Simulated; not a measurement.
# GaH (triplet): one geometry, many settings at distance Ga1–H2 = 1.744 Å

Aim: run GaH (triplet) at one geometry under a spread of methods and options, and see what each costs and gives.

Program: an electronic-structure code, Gaussian basis. Level of theory: the settings change from run to run. These are calculated values, not measurements.

22 further runs of the same task are left out: 3 for a known fault of the program, 15 that didn't finish, 4 set aside as unsound or not needed.

**1. What is computed**

The geometry derives from a PBE0/def2-TZVP stationary point (not a proven minimum). One bond is set to the value named and the two fragments are kept rigid. No spin-orbit coupling is included. The filled d shell of Ga may be among the frozen orbitals whatever the setting's name suggests; the logs give the count.

2 atoms, charge 0, spin multiplicity 3.

Atoms are counted from 1 here; the program's logs count them from 0.

Bond lengths: Ga1–H2 1.744 Å.

**2. MP2 on ROHF/cc-pVDZ**

Input file in.yaml:

```yaml
crystal:
  periodic: [false, false, false]
  atoms:
    - {symbol: Ga, position_ang: [0.000000, 0.000000, 0.000000]}
    - {symbol: H, position_ang: [0.000000, 0.000000, 1.744000]}
basis:
  gaussian: {orbitals: cc-pVDZ}
magnetization: {spin_polarized: false, initial_magnetization: 2}
correlation: {method: mp2, electrons: outside_noble_gas}
output: {forces: true}
```

Command:

```sh
dft run in.yaml --threads 1 --pin off --events-out ev --progress --plain --max-ram 2393MiB
```

What it wrote:

```text
Functional definition: HF
  name "HF"
  cite "Fock, Z. Phys. 61, 126 (1930) doi:10.1007/BF01340294"
  parent pbe
  exchange = exact_x
  correlation = 0
366 factors; integrals over basis functions are off by at most 1.0e-3 eV
mean field evaluation 1: about -52346.2177 eV, gradient 4.5e0 eV
mean field evaluation 2: about -52346.2234 eV, gradient 4.5e0 eV
mean field evaluation 4: about -52346.6243 eV, gradient 9.9e-1 eV
mean field evaluation 8: about -52346.7011 eV, gradient 2.0e-1 eV
mean field evaluation 16: about -52346.2841 eV, gradient 4.5e0 eV
mean field -52346.70277572 eV, -1923.7058451383 hartree, gradient 1.9e-6 eV, S^2 2.000000; 2 other end points of the search recorded, 0 dependent functions left out
mean field evaluation 32: about -52346.7090 eV, gradient 2.1e0 eV
14 core orbitals not correlated: weight in the atoms' cores, before any rotation towards them, 1.000 or more for the frozen orbitals, at most 0.000 for the correlated occupied ones
reference -52346.70277572 eV, -1923.7058451383 hartree; 3, 1 occupied and 15, 17 virtual orbitals, 366 factors
second order -0.99251730 eV of doubles, -0.04520378 eV of singles
the calculation of the forces begins
Total energy: -52347.74049681 eV, -1923.7439806848 hartree
Atom 0 at     0.000000     0.000000     0.000000 Å, force    -0.000000    -0.000000     1.274414 eV/Å
Atom 1 at     0.000000     0.000000     1.744000 Å, force     0.000000    -0.000000    -1.274414 eV/Å
Dipole moment:    -0.000000     0.000000    -0.114500 e Å
```

Wall time 0.63 s (1 thread of Arm Neoverse V2, shared host).

**3. NEVPT2(2,3)/def2-TZVP**

Input file in.yaml:

```yaml
crystal:
  periodic: [false, false, false]
  atoms:
    - {symbol: Ga, position_ang: [0.000000, 0.000000, 0.000000]}
    - {symbol: H, position_ang: [0.000000, 0.000000, 1.744000]}
basis:
  gaussian: {orbitals: def2-TZVP, fitting: {mean_field: def2-universal-jkfit}}
magnetization: {spin_polarized: false, initial_magnetization: 2}
correlation: {method: sc_nevpt2, electrons: outside_noble_gas, active_space: {window: {electrons: 2, orbitals: 3}}}
```

The command is unchanged.

What it wrote:

```text
Functional definition: HF
  name "HF"
  cite "Fock, Z. Phys. 61, 126 (1930) doi:10.1007/BF01340294"
  parent pbe
  exchange = exact_x
  correlation = 0
284 factors; integrals over basis functions are off by at most 9.0e-1 eV
mean field evaluation 1: about -52347.0790 eV, gradient 5.2e0 eV
mean field evaluation 2: about -52347.4367 eV, gradient 3.0e0 eV
mean field evaluation 4: about -52347.5387 eV, gradient 8.9e-1 eV
mean field evaluation 8: about -52347.5943 eV, gradient 1.1e-6 eV
mean field -52347.59434498 eV, -1923.7386097040 hartree, gradient 1.1e-6 eV, S^2 2.000000; 2 other end points of the search recorded, 0 dependent functions left out
reference -52347.59434498 eV, -1923.7386097040 hartree; 17, 15 occupied and 37, 39 virtual orbitals, 284 factors
state -52347.59434498 eV, -1923.7386097040 hartree
state -52347.59434498 eV, -1923.7386097040 hartree; corrected -52348.77647036 eV, -1923.7820520107 hartree
WARN: 1 active orbitals are nearly empty or full. The corrections depend on them more than the energy does, and are more stable in an active space without them
Total energy: -52348.77647036 eV, -1923.7820520107 hartree
```

It took 0.88 s on 1 thread of Arm Neoverse V2, shared host.

From the report: 2 determinants; active occupations 1.00, 1.00, 0.00. The report marks this result as in doubt.

**4. BCCD on ROHF/cc-pVTZ-DK**

Input file in.yaml:

```yaml
crystal:
  periodic: [false, false, false]
  atoms:
    - {symbol: Ga, position_ang: [0.000000, 0.000000, 0.000000]}
    - {symbol: H, position_ang: [0.000000, 0.000000, 1.744000]}
basis:
  gaussian: {orbitals: cc-pVTZ-DK}
magnetization: {spin_polarized: false, initial_magnetization: 2}
correlation: {method: bccd, electrons: valence, diis_vectors: 4}
accuracy: high
```

Same command.

What it wrote, cut to the lines that bear on the results:

```text
Functional definition: HF
  name "HF"
  cite "Fock, Z. Phys. 61, 126 (1930) doi:10.1007/BF01340294"
  parent pbe
[...]
738 factors; integrals over basis functions are off by at most 4.1e-9 eV
[...]
mean field -52863.43501900 eV, -1942.6954048249 hartree, gradient 1.3e-8 eV, S^2 2.000000; 3 other end points of the search recorded, 0 dependent functions left out
[...]
determinant -52863.43501900 eV, -1942.6954048249 hartree, with singles and doubles -52867.16849369 eV, -1942.8326074893 hartree
determinant -52860.28221277 eV, -1942.5795413331 hartree, with singles and doubles -52863.93711652 eV, -1942.7138565687 hartree
9 core orbitals not correlated: weight in the atoms' cores, before any rotation towards them, 1.000 or more for the frozen orbitals, at most 0.000 for the correlated occupied ones
reference -52863.43501900 eV, -1942.6954048249 hartree; 8, 6 occupied and 40, 42 virtual orbitals, 738 factors
second order -3.24068442 eV of doubles, -0.06761353 eV of singles
cycle   1  -3.67926836 eV  change   -1.7e-1 eV  update   2.3e-2
[...]
cycle  23  -3.68662224 eV  change   2.8e-10 eV  update  4.5e-10
Total energy: -52867.12164123 eV, -1942.8308856932 hartree
Relativity: scalar
```

Wall time 4.6 s (1 thread of Arm Neoverse V2, shared host).

From the report: correlation -3.6866 eV; largest double amplitude 0.08.

**5. NEVPT2(6,7)/6-31G***

Input file in.yaml:

```yaml
crystal:
  periodic: [false, false, false]
  atoms:
    - {symbol: Ga, position_ang: [0.000000, 0.000000, 0.000000]}
    - {symbol: H, position_ang: [0.000000, 0.000000, 1.744000]}
basis:
  gaussian: {orbitals: "6-31G*", point_charges: [{charge: 0.50, position_ang: [4.207, -0.839, 0.748]}]}
magnetization: {spin_polarized: false, initial_magnetization: 2}
correlation: {method: sc_nevpt2, electrons: all, active_space: {window: {electrons: 6, orbitals: 7}, states: [{multiplicity: 3, weights: [0.5, 1, 0.5, 1]}]}}
```

Same command.

What it wrote, cut to the lines that bear on the results:

```text
Functional definition: HF
  name "HF"
  cite "Fock, Z. Phys. 61, 126 (1930) doi:10.1007/BF01340294"
  parent pbe
[...]
555 factors; integrals over basis functions are off by at most 1.5e-7 eV
[...]
mean field -52340.06435820 eV, -1923.4618877939 hartree, gradient 5.6e-6 eV, S^2 2.000000; 4 other end points of the search recorded, 0 dependent functions left out
reference -52340.06435820 eV, -1923.4618877939 hartree; 17, 15 occupied and 20, 22 virtual orbitals, 555 factors
state -52340.74219358 eV, -1923.4867977848 hartree
state -52340.58399502 eV, -1923.4809840950 hartree
state -52337.51731961 eV, -1923.3682858521 hartree
state -52336.90581251 eV, -1923.3458133809 hartree
state -52340.74219358 eV, -1923.4867977848 hartree; corrected -52347.74716561 eV, -1923.7442257586 hartree
state -52340.58399502 eV, -1923.4809840950 hartree; corrected -52347.57601413 eV, -1923.7379360580 hartree
[...]
state -52340.56754424 eV, -1923.4803795399 hartree
state -52337.37186131 eV, -1923.3629403584 hartree
state -52336.95508374 eV, -1923.3476240652 hartree
state -52340.71910034 eV, -1923.4859491239 hartree; corrected -52347.71404652 eV, -1923.7430086545 hartree
state -52340.56754424 eV, -1923.4803795399 hartree; corrected -52347.54406829 eV, -1923.7367620699 hartree
state -52337.37186131 eV, -1923.3629403584 hartree; corrected -52344.19303503 eV, -1923.6136138691 hartree
state -52336.95508374 eV, -1923.3476240652 hartree; corrected -52343.93539963 eV, -1923.6041459427 hartree
state -52340.74219358 eV, -1923.4867977848 hartree; corrected -52347.74716561 eV, -1923.7442257586 hartree
state -52340.58399502 eV, -1923.4809840950 hartree; corrected -52347.57601413 eV, -1923.7379360580 hartree
state -52337.51731961 eV, -1923.3682858521 hartree; corrected -52344.24927402 eV, -1923.6156806139 hartree
state -52336.90581251 eV, -1923.3458133809 hartree; corrected -52343.91625948 eV, -1923.6034425550 hartree
[...]
Total energy: -52345.83016447 eV, -1923.6737772664 hartree
```

Wall time 23 s (1 thread of Arm Neoverse V2, shared host).

From the report: 1,225 determinants; active occupations (of the averaged states) 2.00, 1.89, 0.88, 0.52, 0.36, 0.35, 0.00.

**6. The runs in one table**

 † marks a result that the program doubts.

```tsv
level	correlated	functions	energy (eV)	time
MP2 on ROHF/cc-pVDZ	outside noble gas	32	-52347.7405	0.63 s
NEVPT2(2,3)/def2-TZVP †	outside noble gas	54	-52348.7765	0.88 s
BCCD on ROHF/cc-pVTZ-DK	valence	57	-52867.1216	4.6 s
NEVPT2(6,7)/6-31G* (mean of several states, beside a point charge)	all	37	-52345.8302	23 s
```

**7. Results**

```
quantity                                                                     value
    runs                                                                         4
quickest                                               MP2 on ROHF/cc-pVDZ, 0.63 s
 slowest  NEVPT2(6,7)/6-31G* (mean of several states, beside a point charge), 23 s
```

**Reading.** Total energies in different bases, with other cores or another treatment of relativity can't be set against each other. NEVPT2(6,7)/6-31G* (mean of several states, beside a point charge) took 37 times as long as MP2 on ROHF/cc-pVDZ; the jobs differ in more than the method.
